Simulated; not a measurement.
**ZrCu: trial inputs**

Aim: change settings of a sound input for ZrCu at random, sound and unsound, see how each run ends, and step back from each failure until it runs.

Program: an electronic-structure code. Level of theory: DFT PBE, scalar-relativistic, plane waves, PAW for the reference; the trials change it, as their inputs show. These are calculated values, not measurements.

5 further runs of the same task are left out: 2 that didn't finish, 3 set aside as unsound or not needed.

### Step 1. The structure to begin with

Symmetry: Pm-3m, No. 221, cubic system. Conventional cell: a = 3.253 Å, b = 3.253 Å, c = 3.253 Å, α = 90.00°, β = 90.00°, γ = 90.00°. Zr (site symmetry m-3m) has 8 Cu at 2.82 Å as nearest neighbours. Cu (site symmetry m-3m) is surrounded by 8 Zr at 2.82 Å.

Structure file:

```xyz
2
Lattice="3.2527 0.0000 0.0000 0.0000 3.2527 0.0000 0.0000 0.0000 3.2527" Properties=species:S:1:pos:R:3 pbc="T T T"
Zr    1.6263    1.6263    1.6263
Cu    0.0000    0.0000    0.0000
```

The structure comes from the Materials Project (structure only); it is used as listed.

### Step 2. The reference run

File input.yaml:

```yaml
crystal:
  lattice:
    - [3.25266425, 0.0, 0.0]
    - [0.0, 3.25266425, 0.0]
    - [0.0, 0.0, 3.25266425]
  atoms:
    - { symbol: Zr, position: [0.5, 0.5, 0.5] }
    - { symbol: Cu, position: [0.0, 0.0, 0.0] }
basis:
  ecutwfc: 420
kpoints:
  mp_grid: { grid: [4, 4, 4] }
hamiltonian:
  xc: pbe
scf:
  occupations: { method: gaussian, width: 0.1 }
output:
  forces: true
  stress: true
  eigenvalues: true
```

Started as:

```sh
$ dft run input.yaml --threads 1 --pin off --max-ram 1331MiB --backend cpu --events-out ev --progress --plain --runs-dir out
```

Standard output (excerpt; [...] marks lines left out):

```text
Warning: RAYON_NUM_THREADS=1 ignored (pool sized by the plan → 1); use --threads N
[...]
Pseudopotentials: kind: paw
Pseudopotential: Zr, paw, valence charge 12, recommended cutoff 420 eV (normal), Zr.paw
Pseudopotential: Cu, paw, valence charge 19, recommended cutoff 420 eV (normal), Cu.paw
Functional definition: PBE
[...]
Crystal: 2 atoms, lattice volume = 34.413 Å³
Basis set: ecut = 420 eV, 691 PW (Γ), exchange–correlation on 48×48×48 points (8 copies of the dense FFT grid, shifted against one another)
Bands: 20, of which v1, the nominal top of the filled ones, is band 16 counted from 1 (15 counted from 0)
Symmetry: 48 space group operations
Space group: Pm-3m (ITA 221), of the structure as read, at distance tolerance 3.3e-5 Å
k-points: 10 of 64
[...]
SCF iter   1: F=—  HF=-10809.287783 eV  |F-HF|=—  |Δ(HF+E_count)|=         —  Δρ=6.45e-3  dr2=8.74e-3  ethr=1.77e-3  ⟨swp⟩=4.2  Hψ=768  notcnv=0
[...]
SCF iter   6: F=-10809.286696 eV  HF=-10809.286696 eV  |F-HF|=2.75e-10  |Δ(HF+E_count)|=   1.81e-9  Δρ=2.48e-6  dr2=5.24e-10  ethr=2.11e-10  ⟨swp⟩=3.2  Hψ=671  notcnv=0
[...]
SCF converged after 6 iterations
Free energy (F): -10809.286696 eV
[...]
E sigma→0 (E₀):  -10809.282476 eV
Entropy (-TS):   -0.008441 eV (-4.220 meV/atom)
Fermi energy:    15.396854 eV
[...]
--- Forces (eV/Å), atoms counted from 1 ---
  atom   1  Zr     0.00000000     0.00000000    -0.00000000
  atom   2  Cu    -0.00000000    -0.00000000     0.00000000
[...]
--- Stress (GPa, compression-positive) ---
        1.175945       0.000000      -0.000000
        0.000000       1.175945       0.000000
        0.000000       0.000000       1.175945
  P = ⅓ Tr σ = 1.1759 GPa (11.759 kbar)
--- Band table (eV; the first three rows and the last of 10) ---
  k-point 0: bands = ["-97.5959", "-54.9540", "-54.9540", "-54.9540", "-33.4828", "-11.3076", "-11.3076", "-11.3076", "8.0659", "11.2008", "11.2008", "12.3212", "12.3212", "12.3212", "15.2340", "15.2340", "19.2994", "19.2994", "19.2994", "22.1942"]
[...]
```

It took 1.5 s on 1 thread of an x86-64 CPU, shared host; peak memory 0.31 GiB.

This run gives -5404.6412 eV/atom at zero smearing, pressure 1.18 GPa and no gap on the mesh.

### Step 3. Reference input and run again, on other settings

input.yaml, as its differences from that of step 2:

```diff
@@ -11,3 +11,3 @@
 kpoints:
-  mp_grid: { grid: [4, 4, 4] }
+  mp_grid: { grid: [8, 8, 8] }
 hamiltonian:
```

Started as:

```sh
$ dft run input.yaml --threads 1 --pin off --max-ram 1331MiB --backend cpu --events-out ev --progress --plain --runs-dir out
```

Standard output (excerpt; [...] marks lines left out):

```text
Warning: RAYON_NUM_THREADS=1 ignored (pool sized by the plan → 1); use --threads N
[...]
Pseudopotentials: kind: paw
Pseudopotential: Zr, paw, valence charge 12, recommended cutoff 420 eV (normal), Zr.paw
Pseudopotential: Cu, paw, valence charge 19, recommended cutoff 420 eV (normal), Cu.paw
Functional definition: PBE
[...]
Crystal: 2 atoms, lattice volume = 34.413 Å³
Basis set: ecut = 420 eV, 691 PW (Γ), exchange–correlation on 48×48×48 points (8 copies of the dense FFT grid, shifted against one another)
Bands: 20, of which v1, the nominal top of the filled ones, is band 16 counted from 1 (15 counted from 0)
Symmetry: 48 space group operations
Space group: Pm-3m (ITA 221), of the structure as read, at distance tolerance 3.3e-5 Å
k-points: 35 of 512
[...]
SCF iter   1: F=—  HF=-10809.246922 eV  |F-HF|=—  |Δ(HF+E_count)|=         —  Δρ=3.92e-3  dr2=3.29e-3  ethr=1.77e-3  ⟨swp⟩=4.1  Hψ=2674  notcnv=0
[...]
SCF iter   6: F=-10809.246735 eV  HF=-10809.246735 eV  |F-HF|=7.02e-10  |Δ(HF+E_count)|=   2.02e-8  Δρ=2.13e-6  dr2=6.48e-10  ethr=8.42e-11  ⟨swp⟩=2.4  Hψ=2279  notcnv=0
[...]
SCF converged after 6 iterations
Free energy (F): -10809.246735 eV
[...]
E sigma→0 (E₀):  -10809.237370 eV
Entropy (-TS):   -0.018730 eV (-9.365 meV/atom)
Fermi energy:    15.289215 eV
[...]
--- Forces (eV/Å), atoms counted from 1 ---
  atom   1  Zr     0.00000000    -0.00000000     0.00000000
  atom   2  Cu    -0.00000000     0.00000000    -0.00000000
[...]
--- Stress (GPa, compression-positive) ---
        2.103479       0.000000       0.000000
        0.000000       2.103479       0.000000
        0.000000       0.000000       2.103479
  P = ⅓ Tr σ = 2.1035 GPa (21.035 kbar)
--- Band table (eV; the first three rows and the last of 35) ---
  k-point 0: bands = ["-97.6447", "-55.0020", "-55.0020", "-55.0020", "-33.4992", "-11.3209", "-11.3209", "-11.3209", "8.0594", "11.1690", "11.1690", "12.2811", "12.2811", "12.2811", "15.2158", "15.2158", "19.2938", "19.2938", "19.2938", "22.1876"]
[...]
```

Wall time 3.1 s (1 thread of an x86-64 CPU, shared host); peak memory 0.33 GiB.

Read-out: -5404.6187 eV/atom at zero smearing, pressure 2.10 GPa and no gap on the mesh.

These settings were drawn at random to show what each does; none of the numbers is a converged property of the crystal. Energies are extrapolated to zero smearing. 

### Step 4. Trial 1

input.yaml, as its differences from that of step 3:

```diff
@@ -8,4 +8,3 @@
     - { symbol: Cu, position: [0.0, 0.0, 0.0] }
-basis:
-  ecutwfc: 420
+basis: {}
 kpoints:
@@ -15,3 +14,3 @@
 scf:
-  occupations: { method: gaussian, width: 0.1 }
+  occupations: { method: fermi_dirac, width: "3000 K" }
 output:
```

Started as:

```sh
$ dft run input.yaml --threads 1 --pin off --max-ram 1331MiB --backend cpu --events-out ev --progress --plain --runs-dir out
```

Standard output (excerpt; [...] marks lines left out):

```text
Warning: RAYON_NUM_THREADS=1 ignored (pool sized by the plan → 1); use --threads N
band count auto-derived: 21 (N_el = 31.0; filled up to band 16; 20 by the electrons, moments and atoms)
[...]
Pseudopotentials: kind: paw
Pseudopotential: Zr, paw, valence charge 12, recommended cutoff 420 eV (normal), Zr.paw
Pseudopotential: Cu, paw, valence charge 19, recommended cutoff 420 eV (normal), Cu.paw
Functional definition: PBE
[...]
Crystal: 2 atoms, lattice volume = 34.413 Å³
Basis set: ecut = 420 eV, 691 PW (Γ), exchange–correlation on 48×48×48 points (8 copies of the dense FFT grid, shifted against one another)
Bands: 21, of which v1, the nominal top of the filled ones, is band 16 counted from 1 (15 counted from 0)
Symmetry: 48 space group operations
Space group: Pm-3m (ITA 221), of the structure as read, at distance tolerance 3.3e-5 Å
k-points: 35 of 512
[...]
SCF iter   1: F=—  HF=-10809.489111 eV  |F-HF|=—  |Δ(HF+E_count)|=         —  Δρ=1.63e-3  dr2=1.34e-3  ethr=1.77e-3  ⟨swp⟩=4.1  Hψ=2741  notcnv=0
[...]
SCF iter   6: F=-10809.489104 eV  HF=-10809.489104 eV  |F-HF|=4.69e-10  |Δ(HF+E_count)|=   1.44e-8  Δρ=2.41e-6  dr2=6.01e-10  ethr=6.81e-11  ⟨swp⟩=2.1  Hψ=2276  notcnv=0
[...]
SCF converged after 6 iterations
Free energy (F): -10809.489104 eV
[...]
E sigma→0 (E₀):  -10809.275633 eV
Entropy (-TS):   -0.426943 eV (-213.471 meV/atom)
Fermi energy:    15.332380 eV
[...]
--- Forces (eV/Å), atoms counted from 1 ---
  atom   1  Zr     0.00000000    -0.00000000    -0.00000000
  atom   2  Cu     0.00000000     0.00000000     0.00000000
[...]
--- Stress (GPa, compression-positive) ---
        2.957540       0.000000       0.000000
        0.000000       2.957540       0.000000
        0.000000       0.000000       2.957540
  P = ⅓ Tr σ = 2.9575 GPa (29.575 kbar)
--- Band table (eV; the first three rows and the last of 35) ---
[... band rows left out ...]
[...]
```

Run time: 3.4 s. Hardware: 1 thread of an x86-64 CPU, shared host; peak memory 0.33 GiB.

The run converges in 6 SCF iterations on 35 irreducible k-points: energy 19.1 meV per atom below the reference, pressure 2.96 GPa, no gap on the mesh.

### Step 5. Trial 2

input.yaml, as its differences from that of step 3:

```diff
@@ -16,2 +16,3 @@
   occupations: { method: gaussian, width: 0.1 }
+  lower_state_search: "off"
 output:
```

Started as:

```sh
$ dft run input.yaml --threads 1 --pin off --max-ram 1331MiB --backend cpu --events-out ev --progress --plain --runs-dir out
```

Standard output (excerpt; [...] marks lines left out):

```text
[...]
SCF converged after 6 iterations
Free energy (F): -10809.246735 eV
[...]
E sigma→0 (E₀):  -10809.237370 eV
Entropy (-TS):   -0.018730 eV (-9.365 meV/atom)
Fermi energy:    15.289215 eV
[...]
--- Forces (eV/Å), atoms counted from 1 ---
  atom   1  Zr     0.00000000    -0.00000000     0.00000000
  atom   2  Cu    -0.00000000     0.00000000    -0.00000000
[...]
--- Stress (GPa, compression-positive) ---
        2.103479       0.000000       0.000000
        0.000000       2.103479       0.000000
        0.000000       0.000000       2.103479
  P = ⅓ Tr σ = 2.1035 GPa (21.035 kbar)
--- Band table (eV; the first three rows and the last of 35) ---
  k-point 0: bands = ["-97.6447", "-55.0020", "-55.0020", "-55.0020", "-33.4992", "-11.3209", "-11.3209", "-11.3209", "8.0594", "11.1690", "11.1690", "12.2811", "12.2811", "12.2811", "15.2158", "15.2158", "19.2938", "19.2938", "19.2938", "22.1876"]
[...]
```

It took 2.6 s on 1 thread of an x86-64 CPU, shared host; peak memory 0.33 GiB.

The run converges in 6 SCF iterations on 35 irreducible k-points: the reference's energy to 0.01 meV per atom, pressure 2.10 GPa, no gap on the mesh.

### Step 6. Trial 3

input.yaml, as its differences from that of step 3:

```diff
@@ -9,9 +9,11 @@
 basis:
-  ecutwfc: 420
+  ecutwfc: 290
 kpoints:
   mp_grid: { grid: [8, 8, 8] }
+  band_path: { path: [[0, 0, 0], [0.5, 0, 0], [0.5, 0.5, 0.5]], npoints: 4 }
 hamiltonian:
-  xc: pbe
+  xc: pw92
 scf:
-  occupations: { method: gaussian, width: 0.1 }
+  occupations: { method: fermi_dirac, width: "600 K" }
+  n_extra_bands: 5
 output:
```

Started as:

```sh
$ dft run input.yaml --threads 1 --pin off --max-ram 1331MiB --backend cpu --events-out ev --progress --plain --runs-dir out
```

Standard output (excerpt; [...] marks lines left out):

```text
Warning: basis.ecutwfc = 290 eV is below the records' recommended 420 eV, and the density's cutoff is lower with it unless basis.ecutrho_ratio is high enough to keep the records' density cutoff: compare with a run at a higher cutoff
Warning: RAYON_NUM_THREADS=1 ignored (pool sized by the plan → 1); use --threads N
scf.n_extra_bands = 5 over 16 filled bands (N_el = 31.0): the run solves 21 bands
[...]
Pseudopotentials: kind: paw
Pseudopotential: Zr, paw, valence charge 12, recommended cutoff 420 eV (normal), Zr.paw
Pseudopotential: Cu, paw, valence charge 19, recommended cutoff 420 eV (normal), Cu.paw
Functional definition: SPW92
[...]
Crystal: 2 atoms, lattice volume = 34.413 Å³
Basis set: ecut = 290 eV, 389 PW (Γ)
Bands: 21, of which v1, the nominal top of the filled ones, is band 16 counted from 1 (15 counted from 0)
Symmetry: 48 space group operations
Space group: Pm-3m (ITA 221), of the structure as read, at distance tolerance 3.3e-5 Å
k-points: 35 of 512
[...]
SCF iter   1: F=—  HF=-10632.922600 eV  |F-HF|=—  |Δ(HF+E_count)|=         —  Δρ=1.45e-2  dr2=2.85e-2  ethr=1.77e-3  ⟨swp⟩=3.9  Hψ=2758  notcnv=0
[...]
SCF iter   6: F=-10632.871178 eV  HF=-10632.871178 eV  |F-HF|=4.33e-8  |Δ(HF+E_count)|=   4.31e-6  Δρ=7.89e-6  dr2=5.18e-9  ethr=3.23e-10  ⟨swp⟩=5.9  Hψ=3143  notcnv=0
[...]
NSCF: frozen V_eff on 9 k-points
SCF converged after 6 iterations
Free energy (F): -10632.871178 eV
[...]
E sigma→0 (E₀):  -10632.857869 eV
Entropy (-TS):   -0.026617 eV (-13.308 meV/atom)
Fermi energy:    14.918377 eV
[...]
--- Forces (eV/Å), atoms counted from 1 ---
  atom   1  Zr     0.00000000    -0.00000000    -0.00000000
  atom   2  Cu    -0.00000000    -0.00000000    -0.00000000
[...]
--- Stress (GPa, compression-positive) ---
       -7.246189       0.000000       0.000000
        0.000000      -7.246189       0.000000
       -0.000000       0.000000      -7.246189
  P = ⅓ Tr σ = -7.2462 GPa (-72.462 kbar)
--- Band table (eV; the first three rows and the last of 35) ---
  k-point 0: bands = ["-97.3688", "-55.1574", "-55.1574", "-55.1574", "-33.7632", "-11.6143", "-11.6143", "-11.6143", "7.7117", "10.7340", "10.7340", "11.7861", "11.7861", "11.7861", "14.8067", "14.8067", "18.9034", "18.9034", "18.9034", "21.8387", "21.8387"]
[...]
```

Wall time 3.5 s (1 thread of an x86-64 CPU, shared host); peak memory 0.31 GiB.

The run converges in 6 SCF iterations on 35 irreducible k-points: pressure -7.25 GPa, no gap on the mesh. It warns that the cutoff lies under the recommended one.

### Step 7. Trial 4

input.yaml, as its differences from that of step 3:

```diff
@@ -11,7 +11,10 @@
 kpoints:
-  mp_grid: { grid: [8, 8, 8] }
+  mp_grid: { grid: [4, 4, 4], shift: [0.5, 0.5, 0] }
 hamiltonian:
-  xc: pbe
+  xc: blyp
 scf:
   occupations: { method: gaussian, width: 0.1 }
+  n_extra_bands: 8
+  convergence: { dr2_threshold: "1e-9 eV" }
+  self_checks: high
 output:
```

Started as:

```sh
$ dft run input.yaml --threads 1 --pin off --max-ram 1331MiB --backend cpu --events-out ev --progress --plain --runs-dir out
```

Standard output (excerpt; [...] marks lines left out):

```text
Warning: crystal.symmetry: narrowed to the stabiliser of the k-point mesh — unitary ops 48 → 16; excluded 32 operations that carry a point of the 4×4×4 mesh (shift [0.5, 0.5, 0]) off the mesh (the run samples exactly the mesh kpoints.mp_grid names, as under crystal.symmetry.detect: false, [...]
Warning: output.stress: scf.convergence.dr2_threshold = 1e-9 eV is looser than the 2e-10 eV advised for a printed stress (1e-10 eV for each atom of the cell: 2). What an SCF threshold leaves in a stress goes as its square root, and in the free energy as the threshold itself, and one [...]
Warning: RAYON_NUM_THREADS=1 ignored (pool sized by the plan → 1); use --threads N
scf.n_extra_bands = 8 over 16 filled bands (N_el = 31.0): the run solves 24 bands
[...]
Pseudopotentials: kind: paw
Pseudopotential: Zr, paw, valence charge 12, recommended cutoff 420 eV (normal), Zr.paw
Pseudopotential: Cu, paw, valence charge 19, recommended cutoff 420 eV (normal), Cu.paw
Functional definition: BLYP
[...]
Crystal: 2 atoms, lattice volume = 34.413 Å³
Basis set: ecut = 420 eV, 691 PW (Γ), exchange–correlation on 48×48×48 points (8 copies of the dense FFT grid, shifted against one another)
Bands: 24, of which v1, the nominal top of the filled ones, is band 16 counted from 1 (15 counted from 0)
Symmetry: 16 space group operations
k-points: 9 of 64
[...]
SCF iter   1: F=—  HF=-10830.943824 eV  |F-HF|=—  |Δ(HF+E_count)|=         —  Δρ=1.94e-2  dr2=9.68e-2  ethr=1.77e-3  ⟨swp⟩=5.0  Hψ=859  notcnv=0  defer=5
[...]
SCF iter   8: F=-10830.931232 eV  HF=-10830.931232 eV  |F-HF|=5.84e-10  |Δ(HF+E_count)|=   1.90e-8  Δρ=1.24e-6  dr2=2.11e-10  ethr=3.23e-12  ⟨swp⟩=7.1  Hψ=1034  notcnv=0
[...]
SCF converged after 8 iterations
Free energy (F): -10830.931232 eV
[...]
E sigma→0 (E₀):  -10830.921343 eV
Entropy (-TS):   -0.019777 eV (-9.888 meV/atom)
Fermi energy:    15.784703 eV
[...]
--- Forces (eV/Å), atoms counted from 1 ---
  atom   1  Zr     0.00000000    -0.00000000     0.00000000
  atom   2  Cu    -0.00000000    -0.00000000     0.00000000
[...]
--- Stress (GPa, compression-positive) ---
        8.128659       0.000000       0.000000
        0.000000       8.128659       0.000000
        0.000000       0.000000       5.948973
  P = ⅓ Tr σ = 7.4021 GPa (74.021 kbar)
--- Band table (eV; the first three rows and the last of 9) ---
  k-point 0: bands = ["-97.0070", "-54.4665", "-54.4614", "-54.4614", "-33.1128", "-11.0059", "-10.9962", "-10.9370", "9.1997", "11.7762", "11.8275", "12.6277", "12.6632", "12.7434", "15.6300", "15.7777", "18.2451", "18.6619", "19.4609", "22.3767", "23.0175", "24.4073", "29.1469", "30.7848"]
[...]
```

Run time: 2.2 s. Hardware: 1 thread of an x86-64 CPU, shared host; peak memory 0.31 GiB.

The run converges in 8 SCF iterations on 9 irreducible k-points: pressure 7.40 GPa, no gap on the mesh. It warns that the mesh lowers the symmetry; that the typed SCF threshold is loose for the stress.

### Step 8. Trial 5

input.yaml, as its differences from that of step 3:

```diff
@@ -11,3 +11,3 @@
 kpoints:
-  mp_grid: { grid: [8, 8, 8] }
+  mp_grid: { kspacing: 0.76 }
 hamiltonian:
```

Started as:

```sh
$ dft run input.yaml --threads 1 --pin off --max-ram 1331MiB --backend cpu --events-out ev --progress --plain --runs-dir out
```

Standard output (excerpt; [...] marks lines left out):

```text
[...]
SCF converged after 6 iterations
Free energy (F): -10809.452711 eV
[...]
E sigma→0 (E₀):  -10809.451046 eV
Entropy (-TS):   -0.003329 eV (-1.665 meV/atom)
Fermi energy:    15.204943 eV
[...]
--- Forces (eV/Å), atoms counted from 1 ---
  atom   1  Zr     0.00000000    -0.00000000    -0.00000000
  atom   2  Cu    -0.00000000    -0.00000000     0.00000000
[...]
--- Stress (GPa, compression-positive) ---
       -0.468805       0.000000       0.000000
        0.000000      -0.468805       0.000000
       -0.000000       0.000000      -0.468805
  P = ⅓ Tr σ = -0.4688 GPa (-4.688 kbar)
--- Band table (eV) ---
  k-point 0: bands = ["-97.5431", "-54.9034", "-54.9034", "-54.9034", "-33.4723", "-11.2961", "-11.2961", "-11.2961", "8.0665", "11.2251", "11.2251", "12.3627", "12.3627", "12.3627", "15.2526", "15.2526", "19.3108", "19.3108", "19.3108", "22.1961"]
[...]
```

Run time: 1.4 s. Hardware: 1 thread of an x86-64 CPU, shared host; peak memory 0.3 GiB.

The run converges in 6 SCF iterations on 4 irreducible k-points: energy 107 meV per atom below the reference, pressure -0.47 GPa, no gap on the mesh.

### Step 9. Trial 6

input.yaml, as its differences from that of step 3:

```diff
@@ -9,5 +9,5 @@
 basis:
-  ecutwfc: 420
+  ecutwfc: high
 kpoints:
-  mp_grid: { grid: [8, 8, 8] }
+  mp_grid: { grid: [6, 5, 9] }
 hamiltonian:
@@ -16,2 +16,3 @@
   occupations: { method: gaussian, width: 0.1 }
+  max_iter: 61
 output:
```

Started as:

```sh
$ dft run input.yaml --threads 1 --pin off --max-ram 1331MiB --backend cpu --events-out ev --progress --plain --runs-dir out
```

Standard output:

```text
Error: YAML parse error: error: line 10 column 12: expected `<number> [<unit>]`, got `high`
  --> <input>:10:12
   |
 8 |     - { symbol: Cu, position: [0.0, 0.0, 0.0] }
 9 | basis:
10 |   ecutwfc: high
   |            ^ expected `<number> [<unit>]`, got `high`
11 | kpoints:
12 |   mp_grid: { grid: [6, 5, 9] }
   |
```

Run time: 0.02 s. Hardware: 1 thread, shared host; peak memory 0.05 GiB.

The program refuses the input.

(Part 1 of 2 ends here.)
